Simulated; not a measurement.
# BN (Qingsongite): a point defect seen from the nuclei (Au on a B site), part 2 of 3

Wanted: the field gradients around Au on a B site in BN (Qingsongite), cell charge 0, before and after the neighbours move. The cell is a supercell built from an entry of the Crystallography Open Database (COD). Planned: a single point, then a relaxation, then a check of preconditioner.

DFT, PBE, plane-wave PAW, default files, scalar-relativistic, as far as a step names no other.

**3. Ions relaxed**

Edit input.yaml of step 2 so:

```diff
@@ -74 +74,4 @@
     contact_densities: true
+relax:
+  f_tol: 0.03
+  max_steps: 40
```

Launch:

```sh
> dft run input.yaml --threads 1 --pin off --max-ram 3072MiB --backend cpu --events-out ev --progress --plain --runs-dir out
```

Standard output:

```text
Warning: output.stress: scf.convergence.dr2_threshold = 1e-7 eV (the SCF's general default) is looser than the 5.4e-9 eV advised for a printed stress (1e-10 eV for each atom of the cell: 54). What an SCF threshold leaves in a stress goes as its square root, and in the free energy as the threshold itself, and one threshold admits the most on a small cell: of the crystals measured, under no hybrid functional and no lock of the moments, on runs that ended without the residual-converged pass, on stresses that held no estimate of that error, the worst erred by over 100 MPa in a component at 1e-7 eV an atom and by under 5 at 1e-10. Every solve of this run answers to scf.convergence.dr2_threshold, and the tensor of one is reported: a single SCF on the reported geometry and on this run's grids (its basis.xc_grid and basis.ecutrho_ratio typed), with scf.convergence.dr2_threshold at 5.4e-9 eV or tighter, prints it and tightens no other solve. Else set scf.convergence.dr2_threshold to 5.4e-9 eV or tighter. The threshold is an SCF's pass mark: one that does not reach it within its budget of iterations ends unconverged, or closes short of it on a stop that the run arms, and scf.convergence.dr2_threshold's page says what that costs each kind of run
Warning: RAYON_NUM_THREADS=1 ignored (pool sized by the plan → 1); use --threads N
Au: output.efg is read without spin–orbit coupling, which moves field gradients at and beside such atoms by some per cent and up to a factor of two; PAW files take it under magnetization.noncollinear and magnetization.spin_orbit
Engine: dft, aarch64-unknown-linux-gnu
Pseudopotentials: kind: paw
Pseudopotential: Au, paw, valence charge 19, recommended cutoff 420 eV (normal), Au.paw
Pseudopotential: B, paw, valence charge 3, recommended cutoff 420 eV (normal), B.paw
Pseudopotential: N, paw, valence charge 5, recommended cutoff 420 eV (normal), N.paw
Functional definition: PBE
  parameter kappa = 0.804
  parameter beta = 0.06672455060314922
  exchange = pbe_x(kappa = kappa, mu = beta*pi^2/3)
  correlation = pbe_c(beta = beta)
Crystal: 54 atoms, lattice volume = 318.881 Å³
Basis set: ecut = 420 eV, 6231 PW (Γ), exchange–correlation on 108×108×108 points (8 copies of the dense FFT grid, shifted against one another)
Bands: 170, of which v1, the nominal top of the filled ones, is band 116 counted from 1 (115 counted from 0)
Symmetry: 24 space group operations
Space group: F-43m (ITA 216), of the structure as read, at distance tolerance 6.8e-5 Å
k-points: 4 of 27 (time reversal used)
Non-local potential: Au, projectors of the file, l = 0: 3, l = 1: 2, l = 2: 2, l = 3: 1
Non-local potential: B, projectors of the file, l = 0: 2, l = 1: 2, l = 2: 1
Non-local potential: N, projectors of the file, l = 0: 2, l = 1: 2, l = 2: 1
PAW form: soft (Blöchl's): semilocal exchange-correlation on the pseudo side does not see the compensation charge
PAW one-centre angular grid: Au, 590 points (default); XC on 64 Gauss nodes
PAW one-centre angular grid: B, 110 points (default); XC on 64 Gauss nodes
PAW one-centre angular grid: N, 110 points (default); XC on 64 Gauss nodes
Initial density: superposition of atomic densities (neutral atoms: chi_scale 0, normalization atom), corrected by the library's trained network
Initial wavefunctions: pseudopotential atomic-orbital guess
Functional: x = pbe(κ = 0.804, μ = 0.2195149727645171), c = pbe(β = 0.06672455060314922)
SCF iter   1: F=—  HF=-27601.957844 eV  |F-HF|=—  |Δ(HF+E_count)|=         —  Δρ=1.84e-2  dr2=3.86e0  ethr=1.77e-3  ⟨swp⟩=6.0  Hψ=2838  notcnv=0  defer=123
preconditioner: auto → Resta (q_TF=auto, 2.587 Å⁻¹)  ε∞=4.1  [insulator: Δε(μ)=0.034 eV  Ē_g=17.692 eV  σ=0.010 eV  W_gap=0.57  n_scr=88 (ndim 8)  ℏωp=31.1 eV  f_vac=0.000  D(μ)=25.18/eV (n_scr^D=282)  ε∞_Penn≈4.1]
SCF iter   2: F=—  HF=-27601.252356 eV  |F-HF|=—  |Δ(HF+E_count)|=   7.05e-1  Δρ=7.61e-3  dr2=8.58e-1  ethr=1.66e-3  ⟨swp⟩=3.0  Hψ=836  notcnv=0  defer=178
preconditioner: auto → Kerker (q_TF=auto, 2.587 Å⁻¹)  [metal: Δε(μ)=0.027 eV  Ē_g=17.671 eV  σ=0.010 eV  W_gap=0.50  n_scr=88 (ndim 8)  ℏωp=31.1 eV  f_vac=0.000  D(μ)=28.47/eV (n_scr^D=338)]
SCF iter   3: F=—  HF=-27601.044196 eV  |F-HF|=—  |Δ(HF+E_count)|=   2.08e-1  Δρ=3.24e-3  dr2=9.13e-2  ethr=3.70e-4  ⟨swp⟩=3.0  Hψ=828  notcnv=0  defer=185
SCF iter   4: F=—  HF=-27601.013727 eV  |F-HF|=—  |Δ(HF+E_count)|=   3.05e-2  Δρ=8.28e-4  dr2=5.09e-3  ethr=3.94e-5  ⟨swp⟩=3.0  Hψ=1085  notcnv=0  defer=185
SCF iter   5: F=—  HF=-27601.012286 eV  |F-HF|=—  |Δ(HF+E_count)|=   1.44e-3  Δρ=2.48e-4  dr2=5.88e-4  ethr=2.20e-6  ⟨swp⟩=2.0  Hψ=1206  notcnv=0  defer=185
SCF iter   6: F=—  HF=-27601.012141 eV  |F-HF|=—  |Δ(HF+E_count)|=   1.44e-4  Δρ=9.78e-5  dr2=9.36e-5  ethr=2.53e-7  ⟨swp⟩=2.0  Hψ=742  notcnv=0  defer=185
SCF iter   7: F=-27601.012111 eV  HF=-27601.012119 eV  |F-HF|=7.74e-6  |Δ(HF+E_count)|=   2.23e-5  Δρ=3.45e-5  dr2=1.06e-5  ethr=9.70e-9  ⟨swp⟩=4.0  Hψ=1863  notcnv=0
SCF 1 converged in 7 iterations: F = -27601.012111 eV  dr2 = 1.06e-5
relax step   1: F+E_penalty+E_count = -27601.01211141 eV  Δ(F+E_penalty+E_count) = +0.000e0 eV  max|allowed force component| = 1.825e1 eV/Å  Δτ_max = 0.0000 Å  (7 SCF iters, dr2 threshold 2.25e-5 eV, accepted)
[... 13 lines left out ...]
relax step   2: F+E_penalty+E_count = -27616.62116421 eV  Δ(F+E_penalty+E_count) = -1.561e1 eV  max|allowed force component| = 5.569e0 eV/Å  Δτ_max = 0.1993 Å  (7 SCF iters, dr2 threshold 1.00e-4 eV, accepted)
[... 9 lines left out ...]
relax step   3: F+E_penalty+E_count = -27619.28076616 eV  Δ(F+E_penalty+E_count) = -2.660e0 eV  max|allowed force component| = 1.085e0 eV/Å  Δτ_max = 0.1192 Å  (6 SCF iters, dr2 threshold 1.00e-4 eV, accepted)
[... 10 lines left out ...]
relax step   4: F+E_penalty+E_count = -27619.21410123 eV  Δ(F+E_penalty+E_count) = +6.666e-2 eV  max|allowed force component| = 9.944e-1 eV/Å  Δτ_max = 0.0375 Å  (6 SCF iters, dr2 threshold 7.36e-5 eV, rejected (line search))
[... 10 lines left out ...]
relax step   5: F+E_penalty+E_count = -27619.39423093 eV  Δ(F+E_penalty+E_count) = -1.135e-1 eV  max|allowed force component| = 5.180e-1 eV/Å  Δτ_max = 0.0188 Å  (8 SCF iters, accepted)
[... 10 lines left out ...]
relax step   6: F+E_penalty+E_count = -27619.42879127 eV  Δ(F+E_penalty+E_count) = -3.456e-2 eV  max|allowed force component| = 6.219e-3 eV/Å  Δτ_max = 0.0179 Å  (6 SCF iters, dr2 threshold 1.68e-5 eV, accepted)
[... 13 lines left out ...]
relax step   7: F+E_penalty+E_count = -27619.42879127 eV  Δ(F+E_penalty+E_count) = -2.266e-9 eV  max|allowed force component| = 6.220e-3 eV/Å  Δτ_max = 0.0000 Å  (6 SCF iters, accepted)
NSCF: frozen V_eff on 4 k-points
the band table was solved once a step of the walk had ended and its energy, with any forces and stress, was formed, with the checks that follow a solve (3634 applications of the Hamiltonian). They found nothing against the state; the energy, forces and stress were not computed again (output.eigenvalues in the input reference)
SCF converged after 6 iterations
Free energy (F): -27619.428791 eV
Harris-Foulkes:  -27619.428791 eV  (|F-HF|=0.00e0)
Internal energy: -27619.420216 eV  (E = F + TS)
E sigma→0 (E₀):  -27619.424504 eV
Entropy (-TS):   -0.008575 eV (-0.159 meV/atom)
Fermi energy:    13.962045 eV
--- Per-component energies (eV) ---
[... 14 lines left out ...]
--- Forces (eV/Å), atoms counted from 1 ---
  atom   1  Au    -0.00000000     0.00000000     0.00000000
  atom   2  B     -0.00415339    -0.00415339    -0.00007425
  atom   3  B      0.00415339     0.00415339    -0.00007425
  atom   4  B     -0.00415339    -0.00007425    -0.00415339
  atom   5  B      0.00082955    -0.00082955    -0.00082955
  atom   6  B      0.00007425     0.00415339    -0.00415339
[... 48 lines left out ...]
  max |Σ_I F_I| component: 7.81e-16 eV/Å
--- Stress (GPa, compression-positive) ---
       22.957204       0.000000       0.000000
       -0.000000      22.957204      -0.000000
        0.000000      -0.000000      22.957204
  P = ⅓ Tr σ = 22.9572 GPa (229.572 kbar)
--- PAW observables at the nuclei: V_zz in 10²¹ V/m², potentials from the cell's mean, atoms counted from 1 ---
  atom   1  Au V_zz =    +0.000000   η = 0.0000   by run symmetry: forbidden   C_q = +0.0000 MHz
            electrostatic potential = -16452.003297 V   contact ρ = 13078718.421970 e/Å³
  atom   2  B  V_zz =    +0.299006   η = 0.5020   by run symmetry: allowed   C_q = +0.2935 MHz
            electrostatic potential = -329.143485 V   contact ρ = 485.975378 e/Å³
  atom   3  B  V_zz =    +0.299006   η = 0.5020   by run symmetry: allowed   C_q = +0.2935 MHz
            electrostatic potential = -329.143485 V   contact ρ = 485.975378 e/Å³
  atom   4  B  V_zz =    +0.299006   η = 0.5020   by run symmetry: allowed   C_q = +0.2935 MHz
            electrostatic potential = -329.143485 V   contact ρ = 485.975378 e/Å³
  atom   5  B  V_zz =    -0.029206   η = 0.0000   by run symmetry: allowed   C_q = -0.0287 MHz
            electrostatic potential = -328.837968 V   contact ρ = 485.944622 e/Å³
  atom   6  B  V_zz =    +0.299006   η = 0.5020   by run symmetry: allowed   C_q = +0.2935 MHz
            electrostatic potential = -329.143485 V   contact ρ = 485.975378 e/Å³
  atom   7  B  V_zz =    +0.299006   η = 0.5020   by run symmetry: allowed   C_q = +0.2935 MHz
            electrostatic potential = -329.143485 V   contact ρ = 485.975378 e/Å³
  atom   8  B  V_zz =    +0.299006   η = 0.5020   by run symmetry: allowed   C_q = +0.2935 MHz
            electrostatic potential = -329.143485 V   contact ρ = 485.975378 e/Å³
  atom   9  B  V_zz =    -0.027259   η = 0.0000   by run symmetry: allowed   C_q = -0.0268 MHz
            electrostatic potential = -328.823239 V   contact ρ = 485.901221 e/Å³
  atom  10  B  V_zz =    +0.299006   η = 0.5020   by run symmetry: allowed   C_q = +0.2935 MHz
            electrostatic potential = -329.143485 V   contact ρ = 485.975378 e/Å³
  atom  11  B  V_zz =    -0.029206   η = 0.0000   by run symmetry: allowed   C_q = -0.0287 MHz
            electrostatic potential = -328.837968 V   contact ρ = 485.944622 e/Å³
  atom  12  B  V_zz =    +0.299006   η = 0.5020   by run symmetry: allowed   C_q = +0.2935 MHz
            electrostatic potential = -329.143485 V   contact ρ = 485.975378 e/Å³
  atom  13  B  V_zz =    -0.029206   η = 0.0000   by run symmetry: allowed   C_q = -0.0287 MHz
            electrostatic potential = -328.837968 V   contact ρ = 485.944622 e/Å³
  atom  14  B  V_zz =    -0.029206   η = 0.0000   by run symmetry: allowed   C_q = -0.0287 MHz
            electrostatic potential = -328.837968 V   contact ρ = 485.944622 e/Å³
  atom  15  B  V_zz =    -0.050179   η = 0.1457   by run symmetry: allowed   C_q = -0.0492 MHz
            electrostatic potential = -328.914835 V   contact ρ = 485.911106 e/Å³
  atom  16  B  V_zz =    +0.299006   η = 0.5020   by run symmetry: allowed   C_q = +0.2935 MHz
            electrostatic potential = -329.143485 V   contact ρ = 485.975378 e/Å³
  atom  17  B  V_zz =    -0.050179   η = 0.1457   by run symmetry: allowed   C_q = -0.0492 MHz
            electrostatic potential = -328.914835 V   contact ρ = 485.911106 e/Å³
  atom  18  B  V_zz =    -0.050179   η = 0.1457   by run symmetry: allowed   C_q = -0.0492 MHz
            electrostatic potential = -328.914835 V   contact ρ = 485.911106 e/Å³
  atom  19  B  V_zz =    +0.299006   η = 0.5020   by run symmetry: allowed   C_q = +0.2935 MHz
            electrostatic potential = -329.143485 V   contact ρ = 485.975378 e/Å³
  atom  20  B  V_zz =    +0.299006   η = 0.5020   by run symmetry: allowed   C_q = +0.2935 MHz
            electrostatic potential = -329.143485 V   contact ρ = 485.975378 e/Å³
  atom  21  B  V_zz =    -0.027259   η = 0.0000   by run symmetry: allowed   C_q = -0.0268 MHz
            electrostatic potential = -328.823239 V   contact ρ = 485.901221 e/Å³
  atom  22  B  V_zz =    +0.299006   η = 0.5020   by run symmetry: allowed   C_q = +0.2935 MHz
            electrostatic potential = -329.143485 V   contact ρ = 485.975378 e/Å³
  atom  23  B  V_zz =    -0.050179   η = 0.1457   by run symmetry: allowed   C_q = -0.0492 MHz
            electrostatic potential = -328.914835 V   contact ρ = 485.911106 e/Å³
  atom  24  B  V_zz =    -0.050179   η = 0.1457   by run symmetry: allowed   C_q = -0.0492 MHz
            electrostatic potential = -328.914835 V   contact ρ = 485.911106 e/Å³
  atom  25  B  V_zz =    -0.027259   η = 0.0000   by run symmetry: allowed   C_q = -0.0268 MHz
            electrostatic potential = -328.823239 V   contact ρ = 485.901221 e/Å³
  atom  26  B  V_zz =    -0.050179   η = 0.1457   by run symmetry: allowed   C_q = -0.0492 MHz
            electrostatic potential = -328.914835 V   contact ρ = 485.911106 e/Å³
  atom  27  B  V_zz =    -0.027259   η = 0.0000   by run symmetry: allowed   C_q = -0.0268 MHz
            electrostatic potential = -328.823239 V   contact ρ = 485.901221 e/Å³
  atom  28  N  V_zz =    +0.582434   η = 0.0000   by run symmetry: allowed   C_q = +0.2879 MHz
            electrostatic potential = -519.521345 V   contact ρ = 1412.264075 e/Å³
  atom  29  N  V_zz =    -1.363172   η = 0.0005   by run symmetry: allowed   C_q = -0.6737 MHz
            electrostatic potential = -519.366723 V   contact ρ = 1411.725832 e/Å³
  atom  30  N  V_zz =    +0.582434   η = 0.0000   by run symmetry: allowed   C_q = +0.2879 MHz
            electrostatic potential = -519.521345 V   contact ρ = 1412.264075 e/Å³
  atom  31  N  V_zz =    -1.363172   η = 0.0005   by run symmetry: allowed   C_q = -0.6737 MHz
            electrostatic potential = -519.366723 V   contact ρ = 1411.725832 e/Å³
  atom  32  N  V_zz =    -1.363172   η = 0.0005   by run symmetry: allowed   C_q = -0.6737 MHz
            electrostatic potential = -519.366723 V   contact ρ = 1411.725832 e/Å³
  atom  33  N  V_zz =    +0.367252   η = 0.9469   by run symmetry: allowed   C_q = +0.1815 MHz
            electrostatic potential = -519.058571 V   contact ρ = 1411.325907 e/Å³
  atom  34  N  V_zz =    +0.582434   η = 0.0000   by run symmetry: allowed   C_q = +0.2879 MHz
            electrostatic potential = -519.521345 V   contact ρ = 1412.264075 e/Å³
  atom  35  N  V_zz =    +0.367252   η = 0.9469   by run symmetry: allowed   C_q = +0.1815 MHz
            electrostatic potential = -519.058571 V   contact ρ = 1411.325907 e/Å³
  atom  36  N  V_zz =    +0.367252   η = 0.9469   by run symmetry: allowed   C_q = +0.1815 MHz
            electrostatic potential = -519.058571 V   contact ρ = 1411.325907 e/Å³
  atom  37  N  V_zz =    -1.363172   η = 0.0005   by run symmetry: allowed   C_q = -0.6737 MHz
            electrostatic potential = -519.366723 V   contact ρ = 1411.725832 e/Å³
  atom  38  N  V_zz =    -1.363172   η = 0.0005   by run symmetry: allowed   C_q = -0.6737 MHz
            electrostatic potential = -519.366723 V   contact ρ = 1411.725832 e/Å³
  atom  39  N  V_zz =    +0.367252   η = 0.9469   by run symmetry: allowed   C_q = +0.1815 MHz
            electrostatic potential = -519.058571 V   contact ρ = 1411.325907 e/Å³
  atom  40  N  V_zz =    -1.363172   η = 0.0005   by run symmetry: allowed   C_q = -0.6737 MHz
            electrostatic potential = -519.366723 V   contact ρ = 1411.725832 e/Å³
  atom  41  N  V_zz =    +0.115554   η = 0.0000   by run symmetry: allowed   C_q = +0.0571 MHz
            electrostatic potential = -519.075905 V   contact ρ = 1411.218350 e/Å³
  atom  42  N  V_zz =    +0.115554   η = 0.0000   by run symmetry: allowed   C_q = +0.0571 MHz
            electrostatic potential = -519.075905 V   contact ρ = 1411.218350 e/Å³
  atom  43  N  V_zz =    +0.367252   η = 0.9469   by run symmetry: allowed   C_q = +0.1815 MHz
            electrostatic potential = -519.058571 V   contact ρ = 1411.325907 e/Å³
  atom  44  N  V_zz =    +0.115554   η = 0.0000   by run symmetry: allowed   C_q = +0.0571 MHz
            electrostatic potential = -519.075905 V   contact ρ = 1411.218350 e/Å³
  atom  45  N  V_zz =    +0.367252   η = 0.9469   by run symmetry: allowed   C_q = +0.1815 MHz
            electrostatic potential = -519.058571 V   contact ρ = 1411.325907 e/Å³
  atom  46  N  V_zz =    +0.582434   η = 0.0000   by run symmetry: allowed   C_q = +0.2879 MHz
            electrostatic potential = -519.521345 V   contact ρ = 1412.264075 e/Å³
  atom  47  N  V_zz =    +0.367252   η = 0.9469   by run symmetry: allowed   C_q = +0.1815 MHz
            electrostatic potential = -519.058571 V   contact ρ = 1411.325907 e/Å³
  atom  48  N  V_zz =    +0.367252   η = 0.9469   by run symmetry: allowed   C_q = +0.1815 MHz
            electrostatic potential = -519.058571 V   contact ρ = 1411.325907 e/Å³
  atom  49  N  V_zz =    +0.367252   η = 0.9469   by run symmetry: allowed   C_q = +0.1815 MHz
            electrostatic potential = -519.058571 V   contact ρ = 1411.325907 e/Å³
  atom  50  N  V_zz =    +0.115554   η = 0.0000   by run symmetry: allowed   C_q = +0.0571 MHz
            electrostatic potential = -519.075905 V   contact ρ = 1411.218350 e/Å³
  atom  51  N  V_zz =    +0.367252   η = 0.9469   by run symmetry: allowed   C_q = +0.1815 MHz
            electrostatic potential = -519.058571 V   contact ρ = 1411.325907 e/Å³
  atom  52  N  V_zz =    +0.367252   η = 0.9469   by run symmetry: allowed   C_q = +0.1815 MHz
            electrostatic potential = -519.058571 V   contact ρ = 1411.325907 e/Å³
  atom  53  N  V_zz =    +0.367252   η = 0.9469   by run symmetry: allowed   C_q = +0.1815 MHz
            electrostatic potential = -519.058571 V   contact ρ = 1411.325907 e/Å³
  atom  54  N  V_zz =    -0.000000   η = 0.0000   by run symmetry: forbidden   C_q = -0.0000 MHz
            electrostatic potential = -519.076796 V   contact ρ = 1411.316340 e/Å³
--- Band table (eV) ---
[... 4 lines left out ...]
--- Relaxed structure (7 steps of the walk, 6 accepted, 0 SCFs on fresh bases) ---
  F+E_penalty+E_count = -27619.42879127 eV   max|allowed force component| = 6.220e-3 eV/Å
  atoms:
[... 54 lines left out ...]
--- Löwdin populations: 54 sites ---
  site symbol       q [e]
[... 54 lines left out ...]
  spilling = 0.004101 (of n_electrons = 232.000000)
```

Run time: 2.9 min. Hardware: 1 thread of Arm Neoverse V1, shared host; peak memory 0.8 GiB.

The steps of the relaxation:

```
        step  energy change (eV)  largest force component (eV/Å)
           1              0.0000                          18.252
           2            -15.6091                           5.569
           3            -18.2687                           1.085
4 (rejected)            -18.2020                           0.994
           5            -18.3821                           0.518
           6            -18.4167                           0.006
           7            -18.4167                           0.006
```

Largest displacement: 0.355 Å (atom 28 and its like, N); mean 0.038 Å.

The run ends with no gap over 0.1 eV on the mesh, largest force 0.011 eV/Å, pressure 23.0 GPa.

What changed since step 2 (V_zz in 10²¹ V/m²):

```
site          atoms  V_zz, PBE  V_zz, PBE relaxed  η, PBE  η, PBE relaxed
  Au              1       0.00               0.00       –               –
 N28  28, 30, 34, …      0.061               0.58    0.00            0.00
  B2     2, 3, 4, …      -0.19               0.30    0.90            0.50
 N33  33, 35, 36, …       0.24               0.37    0.64            0.95
 B15  15, 17, 18, …     -0.030             -0.050    0.42            0.15
 N29  29, 31, 32, …       0.15              -1.36    0.12            0.00
  B5   5, 11, 13, …      0.029             -0.029    0.00            0.00
  B9   9, 21, 25, …     -0.037             -0.027    0.00            0.00
 N41  41, 42, 44, …     -0.097               0.12    0.00            0.00
 N54             54       0.00               0.00       –               –
```

Site by site (atoms counted from 1):

```
site              atoms  distance from the defect (Å)  V_zz (10²¹ V/m²)     η     C_Q (MHz)
  Au                  1                          0.00              0.00     –     0 (¹⁹⁷Au)
 N28     28, 30, 34, 46                          1.92              0.58  0.00   0.288 (¹⁴N)
  B2      2, 3, 4, 6, …                          2.60              0.30  0.50   0.293 (¹¹B)
 N33  33, 35, 36, 39, …                          3.00              0.37  0.95   0.182 (¹⁴N)
 B15  15, 17, 18, 23, …                          3.62            -0.050  0.15  -0.049 (¹¹B)
 N29  29, 31, 32, 37, …                          3.94             -1.36  0.00  -0.674 (¹⁴N)
  B5      5, 11, 13, 14                          4.43            -0.029  0.00  -0.029 (¹¹B)
  B9      9, 21, 25, 27                          4.43            -0.027  0.00  -0.027 (¹¹B)
 N54                 54                          4.70              0.00     –       0 (¹⁴N)
 N41     41, 42, 44, 50                          4.70              0.12  0.00   0.057 (¹⁴N)
```

Direction of the V_zz axis (Cartesian unit vector):

```
site  atom      x      y     z
  B2     2   0.71  -0.71  0.00
 B15    15  -0.71   0.71  0.00
 N28    28   0.58   0.58  0.58
 N29    29   0.71   0.71  0.00
 N41    41   0.58   0.58  0.58
```

The sizes of the gradients above 0.15 moved by over a factor of two in the median, over a factor of two at the site that moves most (small gradients counted from 0.15; N29, 0.15 to -1.36), with a change of sign at B2, N29.

(Continued in part 3 of 3.)
